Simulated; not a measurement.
# EuPd2As2 (Cm): the equilibrium volume, part 2 of 2

At what volume is EuPd2As2 (Cm) free of pressure?

DFT PBE, scalar-relativistic, plane waves, PAW.

**3. Relaxing cell and atoms**

input.yaml

```yaml
crystal:
  lattice:
    - [5.54892663, -2.2071136, 0.0]
    - [5.54892663, 2.2071136, 0.0]
    - [-1.64635572, 0.0, 4.14644648]
  atoms:
    - { symbol: As, position: [0.622789, 0.622789, 0.627259] }
    - { symbol: As, position: [0.373453, 0.373453, 0.372996] }
    - { symbol: Eu, position: [0.000273, 0.000273, 0.008803], spin: 7.4 }
    - { symbol: Pd, position: [0.250399, 0.250399, 0.754283] }
    - { symbol: Pd, position: [0.748162, 0.748162, 0.247648] }
basis:
  ecutwfc: 420
kpoints:
  mp_grid: { grid: [8, 8, 8] }
hamiltonian:
  xc: pbe
scf:
  occupations: { method: gaussian, width: 0.05 }
  lower_state_search: "off"
output:
  forces: true
  stress: true
  eigenvalues: true
  populations: true
  hubbard: { sites: [{ species: Eu, l: f }] }
magnetization:
  spin_polarized: true
relax:
  adjacent_minimum: "off"
  f_tol: 0.005
  max_steps: 80
  cell: { stress_tol: 0.05 }
```

Command:

```
dft run input.yaml --threads 8 --pin off --max-ram 14336MiB --backend cpu --events-out ev --progress --plain --runs-dir out
```

What it wrote:

```text
Warning: RAYON_NUM_THREADS=8 ignored (pool sized by the plan → 8); use --threads N
Eu: projections on atomic orbitals take those of the free atom [Kr 4d10] 4f7 5s2 5p6 5d0 6s2, of charge +0.00 (hamiltonian.pseudopotentials.projection_atoms); the dataset's partial waves leave at most 1.0e-3 of an orbital's norm unspanned inside its sphere
Engine: dft, aarch64-unknown-linux-gnu
Pseudopotentials: kind: paw
Pseudopotential: As, paw, valence charge 15, recommended cutoff 420 eV (normal), As.paw
Pseudopotential: Eu, paw, valence charge 17, recommended cutoff 420 eV (normal), Eu.paw
Pseudopotential: Pd, paw, valence charge 18, recommended cutoff 420 eV (normal), Pd.paw
Functional definition: PBE
  parameter kappa = 0.804
  parameter beta = 0.06672455060314922
  exchange = pbe_x(kappa = kappa, mu = beta*pi^2/3)
  correlation = pbe_c(beta = beta)
Crystal: 5 atoms, lattice volume = 101.564 Å³
Basis set: ecut = 420 eV, 2003 PW (Γ), exchange–correlation on 80×80×60 points (8 copies of the dense FFT grid, shifted against one another)
Bands: 55, of which v1, the nominal top of the filled ones, is band 42 counted from 1 (41 counted from 0)
Symmetry: 2 space group operations
Space group: Cm (ITA 8), of the structure as read, at distance tolerance 4.7e-5 Å
Magnetic group: BNS 8.32 (UNI 39), of the structure as read, at distance tolerance 4.7e-5 Å
k-points: 150 of 512 (time reversal used)
Non-local potential: As, projectors of the file, l = 0: 2, l = 1: 2, l = 2: 3, l = 3: 1
Non-local potential: Eu, projectors of the file, l = 0: 3, l = 1: 2, l = 2: 2, l = 3: 3
Non-local potential: Pd, projectors of the file, l = 0: 2, l = 1: 2, l = 2: 2, l = 3: 1
PAW form: soft (Blöchl's): semilocal exchange-correlation on the pseudo side does not see the compensation charge
PAW one-centre angular grid: As, 590 points (default); XC on 64 Gauss nodes
PAW one-centre angular grid: Eu, 590 points (default); XC on 64 Gauss nodes
PAW one-centre angular grid: Pd, 590 points (default); XC on 64 Gauss nodes
Initial density: superposition of atomic densities (chi_scale 0.1, normalization cell)
Starting moments: Σ|m| = 7.4 μB on 1 of 5 sites
Initial wavefunctions: pseudopotential atomic-orbital guess
Functional: x = pbe(κ = 0.804, μ = 0.2195149727645171), c = pbe(β = 0.06672455060314922)
SCF iter   1: F=—  HF=-32435.178476 eV  |F-HF|=—  |Δ(HF+E_count)|=         —  Δρ=2.40e-1 (↑2.36e-1 ↓2.40e-1)  dr2=3.10e2  dr2_m=3.70e0  M=3.888 μB ∫|m|=4.217 μB  β_m=0.30  ethr=3.10e-3  ⟨swp⟩=6.0  Hψ=55222  notcnv=0  defer=1
preconditioner: auto → Kerker (q_TF=auto, 2.638 Å⁻¹)  [metal: Δε(μ)=0.000 eV  Ē_g=8.449 eV  σ=0.050 eV  W_gap=0.00  n_scr=32 (ndim 8)  ℏωp=24.7 eV  f_vac=0.000  D(μ)=47.41/eV (n_scr^D=1330)]
spin=Collinear: Kerker preconditioning applied to the charge; magnetization (m = ρ↑ − ρ↓) channel mixes plain (no charge-response kernel on spin).
SCF iter   2: F=—  HF=-32479.796872 eV  |F-HF|=—  |Δ(HF+E_count)|=    4.46e1  Δρ=4.92e-1 (↑4.92e-1 ↓2.03e-1)  dr2=5.09e2  dr2_m=2.23e1  M=1.098 μB ∫|m|=1.121 μB  β_m=0.30  ethr=3.10e-3  ⟨swp⟩=6.3  Hψ=47175  notcnv=0  defer=1591
SCF iter   3: F=—  HF=-32426.455313 eV  |F-HF|=—  |Δ(HF+E_count)|=    5.33e1  Δρ=1.98e-1 (↑8.92e-2 ↓1.98e-1)  dr2=1.63e1  dr2_m=1.81e1  M=5.675 μB ∫|m|=5.901 μB  β_m=1.00  ethr=3.10e-3  ⟨swp⟩=4.5  Hψ=36601  notcnv=0  defer=1693
SCF iter   4: F=—  HF=-32421.538913 eV  |F-HF|=—  |Δ(HF+E_count)|=    4.92e0  Δρ=1.07e-1 (↑1.07e-1 ↓6.12e-2)  dr2=2.86e0  dr2_m=6.49e0  M=6.999 μB ∫|m|=7.234 μB  β_m=1.00  ethr=3.10e-3  ⟨swp⟩=4.3  Hψ=35499  notcnv=0  defer=1375
SCF iter   5: F=—  HF=-32420.981551 eV  |F-HF|=—  |Δ(HF+E_count)|=   5.57e-1  Δρ=3.40e-2 (↑3.40e-2 ↓8.15e-3)  dr2=1.18e0  dr2_m=3.10e-1  M=6.982 μB ∫|m|=7.199 μB  β_m=1.00  ethr=3.10e-3  ⟨swp⟩=2.7  Hψ=27302  notcnv=0  defer=1322
SCF iter   6: F=—  HF=-32424.445611 eV  |F-HF|=—  |Δ(HF+E_count)|=    3.46e0  Δρ=9.52e-2 (↑9.52e-2 ↓1.04e-2)  dr2=9.76e0  dr2_m=2.18e0  M=5.843 μB ∫|m|=6.133 μB  β_m=0.30  ethr=1.42e-3  ⟨swp⟩=4.1  Hψ=41269  notcnv=0  defer=1039
SCF iter   7: F=—  HF=-32426.468357 eV  |F-HF|=—  |Δ(HF+E_count)|=    2.02e0  Δρ=3.09e-2 (↑3.09e-2 ↓6.43e-3)  dr2=7.50e-1  dr2_m=3.03e-1  M=6.957 μB ∫|m|=7.135 μB  β_m=1.00  ethr=1.42e-3  ⟨swp⟩=3.4  Hψ=30624  notcnv=0  defer=1012
SCF iter   8: F=—  HF=-32427.329296 eV  |F-HF|=—  |Δ(HF+E_count)|=   8.61e-1  Δρ=1.55e-2 (↑1.55e-2 ↓3.54e-3)  dr2=3.69e-1  dr2_m=4.22e-2  M=6.931 μB ∫|m|=7.095 μB  β_m=1.00  ethr=9.04e-4  ⟨swp⟩=2.6  Hψ=30567  notcnv=0  defer=1049
SCF iter   9: F=—  HF=-32427.939386 eV  |F-HF|=—  |Δ(HF+E_count)|=   6.10e-1  Δρ=4.94e-3 (↑4.94e-3 ↓2.33e-3)  dr2=5.90e-2  dr2_m=3.41e-3  M=6.855 μB ∫|m|=7.024 μB  β_m=0.30  ethr=4.44e-4  ⟨swp⟩=3.1  Hψ=30717  notcnv=0  defer=1051
Mixer restart at iter 9: flushing history
spin-set hold released at iteration 9 (site moments contracting): the magnetisation degrees of freedom join the quasi-Newton model from the next iteration; the mixer history was flushed
SCF iter  10: F=—  HF=-32428.204786 eV  |F-HF|=—  |Δ(HF+E_count)|=   2.65e-1  Δρ=5.76e-3 (↑5.76e-3 ↓2.42e-3)  dr2=1.30e-2  dr2_m=1.45e-2  M=6.760 μB ∫|m|=6.944 μB  β_m=0.45  ethr=7.11e-5  ⟨swp⟩=2.9  Hψ=32320  notcnv=0  defer=1063
SCF iter  11: F=—  HF=-32428.474322 eV  |F-HF|=—  |Δ(HF+E_count)|=   2.70e-1  Δρ=1.87e-2 (↑1.87e-2 ↓2.72e-3)  dr2=4.58e-1  dr2_m=7.00e-2  M=6.955 μB ∫|m|=7.114 μB  β_m=0.25  ethr=1.56e-5  ⟨swp⟩=3.5  Hψ=35588  notcnv=0  defer=1059  recentre
SCF iter  12: F=—  HF=-32428.425865 eV  |F-HF|=—  |Δ(HF+E_count)|=   4.85e-2  Δρ=1.49e-3 (↑7.73e-4 ↓1.49e-3)  dr2=4.24e-3  dr2_m=7.24e-4  M=6.808 μB ∫|m|=6.984 μB  β_m=0.40  ethr=1.56e-5  ⟨swp⟩=3.6  Hψ=34360  notcnv=0  defer=1054
SCF iter  13: F=—  HF=-32428.455414 eV  |F-HF|=—  |Δ(HF+E_count)|=   2.95e-2  Δρ=5.12e-3 (↑5.12e-3 ↓8.03e-4)  dr2=2.13e-2  dr2_m=7.60e-3  M=6.753 μB ∫|m|=6.935 μB  β_m=0.49  ethr=5.11e-6  ⟨swp⟩=2.6  Hψ=29505  notcnv=0  defer=1078
SCF iter  14: F=—  HF=-32428.454835 eV  |F-HF|=—  |Δ(HF+E_count)|=   5.79e-4  Δρ=2.01e-3 (↑2.01e-3 ↓2.89e-4)  dr2=3.44e-3  dr2_m=1.13e-3  M=6.774 μB ∫|m|=6.956 μB  β_m=0.75  ethr=5.11e-6  ⟨swp⟩=2.2  Hψ=21725  notcnv=0  defer=1083
SCF iter  15: F=—  HF=-32428.454696 eV  |F-HF|=—  |Δ(HF+E_count)|=   1.39e-4  Δρ=2.81e-4 (↑2.81e-4 ↓7.02e-5)  dr2=9.25e-5  dr2_m=1.98e-5  M=6.787 μB ∫|m|=6.968 μB  β_m=0.70  ethr=4.15e-6  ⟨swp⟩=2.0  Hψ=16926  notcnv=0  defer=1084
SCF iter  16: F=—  HF=-32428.454687 eV  |F-HF|=—  |Δ(HF+E_count)|=   9.53e-6  Δρ=3.03e-5 (↑3.03e-5 ↓2.33e-5)  dr2=3.20e-6  dr2_m=7.90e-8  M=6.789 μB ∫|m|=6.970 μB  β_m=0.80  ethr=1.11e-7  ⟨swp⟩=1.1  Hψ=16116  notcnv=0  defer=1083
SCF iter  17: F=—  HF=-32428.454688 eV  |F-HF|=—  |Δ(HF+E_count)|=   1.41e-6  Δρ=8.92e-5 (↑8.92e-5 ↓1.20e-5)  dr2=9.82e-6  dr2_m=1.74e-6  M=6.790 μB ∫|m|=6.971 μB  β_m=0.80  ethr=3.85e-9  ⟨swp⟩=2.0  Hψ=25816  notcnv=0  defer=1083
SCF iter  18: F=—  HF=-32428.454688 eV  |F-HF|=—  |Δ(HF+E_count)|=   3.23e-7  Δρ=8.54e-6 (↑8.54e-6 ↓4.16e-6)  dr2=1.28e-7  dr2_m=1.42e-8  M=6.789 μB ∫|m|=6.970 μB  β_m=0.80  ethr=3.85e-9  ⟨swp⟩=2.0  Hψ=20859  notcnv=0  defer=1083
SCF iter  19: F=—  HF=-32428.454688 eV  |F-HF|=—  |Δ(HF+E_count)|=   2.92e-8  Δρ=1.59e-5 (↑1.59e-5 ↓3.34e-6)  dr2=3.58e-7  dr2_m=5.32e-8  M=6.789 μB ∫|m|=6.970 μB  β_m=0.80  ethr=1.20e-10  ⟨swp⟩=12.1  Hψ=74943  notcnv=0
iter 20 did not close the SCF: its close was put off until two iterations running show no level that it waits for move by more than its bar (scf_convergence_deferred on its scf_iter line)
SCF iter  20: F=-32428.454688 eV  HF=-32428.454688 eV  |F-HF|=7.90e-8  |Δ(HF+E_count)|=   1.39e-8  Δρ=7.10e-6 (↑7.10e-6 ↓1.55e-6)  dr2=8.46e-8  dr2_m=9.81e-9  M=6.789 μB ∫|m|=6.970 μB  β_m=0.83  ethr=1.20e-10  ⟨swp⟩=2.8  Hψ=49760  notcnv=0
SCF iter  21: F=-32428.454688 eV  HF=-32428.454688 eV  |F-HF|=2.29e-9  |Δ(HF+E_count)|=   4.23e-9  Δρ=7.12e-7 (↑7.12e-7 ↓6.64e-7)  dr2=3.01e-9  dr2_m=2.24e-11  M=6.789 μB ∫|m|=6.970 μB  ethr=1.02e-10  ⟨swp⟩=2.4  Hψ=45461  notcnv=0
SCF 1 converged in 21 iterations: F = -32428.454688 eV  dr2 = 3.01e-9
relax step   1: F+E_penalty+E_count = -32428.45468795 eV  Δ(F+E_penalty+E_count) = +0.000e0 eV  max|allowed force component| = 1.667e-1 eV/Å  Δτ_max = 0.0000 Å  P = -2.161 GPa  Ω = 101.564 Å³  (21 SCF iters, dr2 threshold 1.00e-7 eV, accepted)
[... 23 lines left out ...]
relax step   2: F+E_penalty+E_count = -32428.49898750 eV  Δ(F+E_penalty+E_count) = -4.430e-2 eV  max|allowed force component| = 1.104e-1 eV/Å  Δτ_max = 0.0296 Å  P = +0.516 GPa  Ω = 98.134 Å³  energy of the carried Pulay correction = +1.269e-3 eV  (13 SCF iters, dr2 threshold 5.00e-7 eV, accepted)
[... 15 lines left out ...]
relax step   3: F+E_penalty+E_count = -32428.50250217 eV  Δ(F+E_penalty+E_count) = -3.515e-3 eV  max|allowed force component| = 1.756e-2 eV/Å  Δτ_max = 0.0132 Å  P = +0.104 GPa  Ω = 98.419 Å³  energy of the carried Pulay correction = +1.162e-3 eV  (9 SCF iters, dr2 threshold 5.00e-7 eV, accepted)
[... 14 lines left out ...]
relax step   4: F+E_penalty+E_count = -32428.50262662 eV  Δ(F+E_penalty+E_count) = -1.244e-4 eV  max|allowed force component| = 7.546e-3 eV/Å  Δτ_max = 0.0030 Å  P = -0.008 GPa  Ω = 98.519 Å³  energy of the carried Pulay correction = +1.125e-3 eV  (9 SCF iters, dr2 threshold 1.03e-7 eV, accepted)
[... 14 lines left out ...]
relax step   5: F+E_penalty+E_count = -32428.50265080 eV  Δ(F+E_penalty+E_count) = -2.419e-5 eV  max|allowed force component| = 3.165e-4 eV/Å  Δτ_max = 0.0030 Å  P = -0.000 GPa  Ω = 98.514 Å³  energy of the carried Pulay correction = +1.127e-3 eV  (9 SCF iters, dr2 threshold 3.56e-9 eV, accepted)
[... 14 lines left out ...]
relax step   6: F+E_penalty+E_count = -32428.50146778 eV  Δ(F+E_penalty+E_count) = +1.183e-3 eV  max|allowed force component| = 2.881e-4 eV/Å  Δτ_max = 0.0000 Å  P = +0.002 GPa  Ω = 98.514 Å³  stress off target by 4.82e-3 GPa  SCF on the basis re-selected at this cell (its energy is not comparable with the rows above)  (9 SCF iters)
basis re-selected at this cell: Δ(F+E_penalty+E_count) = +1.183e-3 eV, ΔP = +0.003 GPa vs the last step (what re-selecting the basis moved, of the pressure what is left beyond the Pulay correction that the steps carried, after the strain that the cell walked since its last selection, with what the two solves' SCF thresholds leave and, on support functions, any second-order correction that the steps lacked; it is no measure of the basis error at this ecutwfc). The dense FFT grid was sized anew with the basis: this SCF ran on 45×45×30 points, the steps before it on 40×40×30, so part of this shift can come from that change (see relax.cell in the input reference). This SCF's stress stands 4.82e-3 GPa from its target on what of the cell is left free (relax.cell.stress_tol is 5.00e-2 GPa) and its largest allowed force component is 2.88e-4 eV/Å (relax.f_tol is 5.00e-3 eV/Å): within both
SCF converged after 9 iterations
Magnetization: 6.7973 μB (44.8986 up, 38.1014 down)
Absolute magnetization: 6.9513 μB (∫|ρ↑−ρ↓|, with the PAW one-centre terms)
Spin contamination: 0.1030 ħ² per cell (⟨S²⟩ above its minimum at these occupations)
Per-site moments (μB) at R_I (Å): [(-0.017498049803215284, 1.0415415143474522), (-0.017498183734026434, 1.0415415143474522), (6.73119396479518, 1.3727913988819527), (-0.014349190296559788, 1.0535102306079203), (-0.014349174909364453, 1.0535058926604488)]
Free energy (F): -32428.501468 eV
Harris-Foulkes:  -32428.501468 eV  (|F-HF|=1.46e-11)
Internal energy: -32428.498268 eV  (E = F + TS)
E sigma→0 (E₀):  -32428.499868 eV
Entropy (-TS):   -0.003200 eV (-0.640 meV/atom)
Fermi energy:    14.936048 eV
--- Per-component energies (eV) ---
  E_band       = -752.066187
  E_kinetic    = 1591.292551
  E_local      = -9388.738002  (includes V_loc(G=0)·N_el)
  E_nonlocal   = -436.392860
  E_hartree    = 4344.577895
  E_xc         = -676.242205
  E_vxc        = -789.098643  (∫ρ·V_xc dr)
  E_paw        = -17559.386880  (= ΣΔE_a)
  E_vpaw       = -418.285765  (= ΣTr[D̂ρ^β])
  E_aug_tail   = 0.000442  (compensation charges beyond the density's cutoff)
  E_ewald      = -10303.609209
  E_smearing   = -0.003200  (= −TS)
  E_closure    = 0.000000  (closes the sum)
  Σ components = -32428.501468   (vs F -32428.501468, Δ=0.00e0)
--- Forces (eV/Å), atoms counted from 1 ---
  atom   1  As    -0.00022113     0.00000000    -0.00021164
  atom   2  As     0.00016860     0.00000000     0.00027004
  atom   3  Eu    -0.00002810     0.00000000    -0.00008941
  atom   4  Pd    -0.00020758     0.00000000     0.00016511
  atom   5  Pd     0.00028807     0.00000000    -0.00013418
  max |Σ_I F_I| component: 1.34e-7 eV/Å
--- Stress (GPa, compression-positive) ---
        0.001407       0.000000       0.001702
        0.000000       0.001617       0.000000
        0.001702       0.000000       0.003975
  P = ⅓ Tr σ = 0.0023 GPa (0.023 kbar)
--- Band table (eV; the first three rows and the last of 300) ---
  k-point 0 ↑: bands = ["-69.5921", "-69.5844", "-35.3700", "-35.3691", "-35.3691", "-35.3579", "-35.3101", "-35.3100", "-26.2953", "-21.1657", "-21.1137", "-21.1137", "-21.0838", "-21.0838", "-21.0756", "-21.0334", "-21.0315", "-21.0302", "-21.0263", "-5.0376", "-5.0280", "-5.0280", "1.9875", "4.5652", "8.5182", "10.0682", "10.0684", "10.7636", "11.2224", "11.6068", "11.6070", "12.3480", "12.3989", "12.8169", "13.3769", "13.3769", "13.6661", "14.4230", "14.4231", "14.6518", "14.6993", "14.7163", "14.7167", "14.7167", "14.9523", "15.7086", "15.7087", "16.4629", "18.0118", "18.5558", "19.1121", "19.1272", "20.2563", "20.2565", "20.8316"]
[... 3 lines left out ...]
--- Relaxed structure (5 steps of the walk, 5 accepted, 1 SCFs on fresh bases) ---
  F+E_penalty+E_count = -32428.50146778 eV   max|allowed force component| = 2.881e-4 eV/Å   (the final SCF, on the basis selected at the relaxed cell)
  cell:  # Å, volume = 98.5137 Å³
    - [5.632619896891607, -2.1774072164769294, -0.008541457974909336]
    - [5.632619896891607, 2.1774072164769294, -0.008541457974909336]
    - [-1.6775699707147576, 1.0053426222271637e-18, 4.018753996673294]
  atoms:
    - { symbol: As, position: [0.6205324838217734, 0.6205324838217734, 0.6237588158518007] }
    - { symbol: As, position: [0.37749800355000557, 0.37749800355000557, 0.3806343063499276] }
    - { symbol: Eu, position: [-0.0009836982275976528, -0.0009836982275976528, 0.0022030666325593366] }
    - { symbol: Pd, position: [0.24902260145285626, 0.24902260145285626, 0.7521425738092009] }
    - { symbol: Pd, position: [0.7490066094029623, 0.7490066094029623, 0.2522502373565115] }
--- Löwdin populations: 5 sites ---
  site symbol       q [e]    m [muB]
     0     As     15.4038    -0.0357
     1     As     15.4038    -0.0357
     2     Eu     17.1842     6.8830
     3     Pd     17.2987    -0.0100
     4     Pd     17.2987    -0.0100
  spilling = 0.004948 (of n_electrons = 83.000000)
--- Occupation matrices: 1 shell (Löwdin-built; ε = 2.00e-2, provisional) ---
  Eu2 f_4F: site group Cs (m)
  Eu2 f_4F up     Tr n = 6.7734  λ = 0.942 0.955 0.955 0.956 0.978 0.993 0.993  [4× xyz 0.25 A'(0.50) | 3× y(3x2-y2) 0.22 A'(0.67)]
  Eu2 f_4F dn     Tr n = 0.0332  λ = 0.003 0.003 0.004 0.005 0.006 0.006 0.006  [7× z3 0.14 A'(0.57)]
  Tr n, λ and their labels are of the run-group-symmetrised matrices; stabiliser: 2 of 4 elements of G0×{1,Θ} (closed), max defect 8.3e-16 at τ = 4.2e-3
```

It took 4 min on 8 threads of Arm Neoverse V1, shared host; peak memory 1.5 GiB.

How the relaxation went:

| step | energy from step 1 (meV/atom) | largest force component (eV/Å) | pressure (GPa) | volume (Å³/atom) |
| --- | --- | --- | --- | --- |
| 1 | 0.0 | 0.167 | -2.16 | 20.313 |
| 2 | -8.9 | 0.110 | 0.52 | 19.627 |
| 3 | -9.6 | 0.018 | 0.10 | 19.684 |
| 4 | -9.6 | 0.008 | -0.01 | 19.704 |
| 5 | -9.6 | 0.000 | 0.00 | 19.703 |
| 6 | -9.4 | 0.000 | 0.00 | 19.703 |

Step 1 is the start. Step 6 repeats the geometry before it on a plane-wave basis chosen anew for the final cell, which shifts the energy by +0.2 meV/atom. The run keeps the 2 symmetry operations that it found, so it can't reach a distortion that breaks them.

Read off: volume 19.703 Å³/atom, pressure 0.00 GPa, metallic, spin moments in the atoms' spheres Eu 6.73 μB.

**4. The cell, before and after**

How the cell compares, before and after:

| cell as typed | before | after | change |
| --- | --- | --- | --- |
| a (Å) | 5.972 | 6.039 | +1.1 % |
| b (Å) | 5.972 | 6.039 | +1.1 % |
| c (Å) | 4.461 | 4.355 | -2.4 % |
| α (°) | 110.05 | 111.14 | +1.08° |
| β (°) | 110.05 | 111.14 | +1.08° |
| γ (°) | 43.38 | 42.27 | -1.11° |
| volume (Å³/atom) | 20.313 | 19.703 | -3.0 % |
| shortest distance (Å) | 2.544 | 2.525 | -0.8 % |
| space group | Cm | I4/mmm | changed |

**5. What came out**

What follows sums up all 2 parts. Changes of volume or cell count from the first structure of part 1.

| quantity | value |
| --- | --- |
| volume | 19.703 Å³/atom |
| pressure | 0.00 GPa |
| conventional cell | a = 4.355 Å, b = 4.355 Å, c = 10.389 Å, α = 90.00°, β = 90.00°, γ = 90.00° |
| gap on the mesh | none (metal) |
| spin moments in spheres | Eu 6.73 μB |

**Reading.** Over the 2 runs shown the cell moved from 20.31 to 19.70 Å³/atom, a change of -3.0 %, where the pressure is zero within 0.01 GPa. The space group found at 0.01 Å changed from Cm to I4/mmm. No U acts on the 4f shell, so its levels can lie too near the Fermi level. Spin–orbit coupling is left out, though the cell holds Eu; it splits the 4f levels.
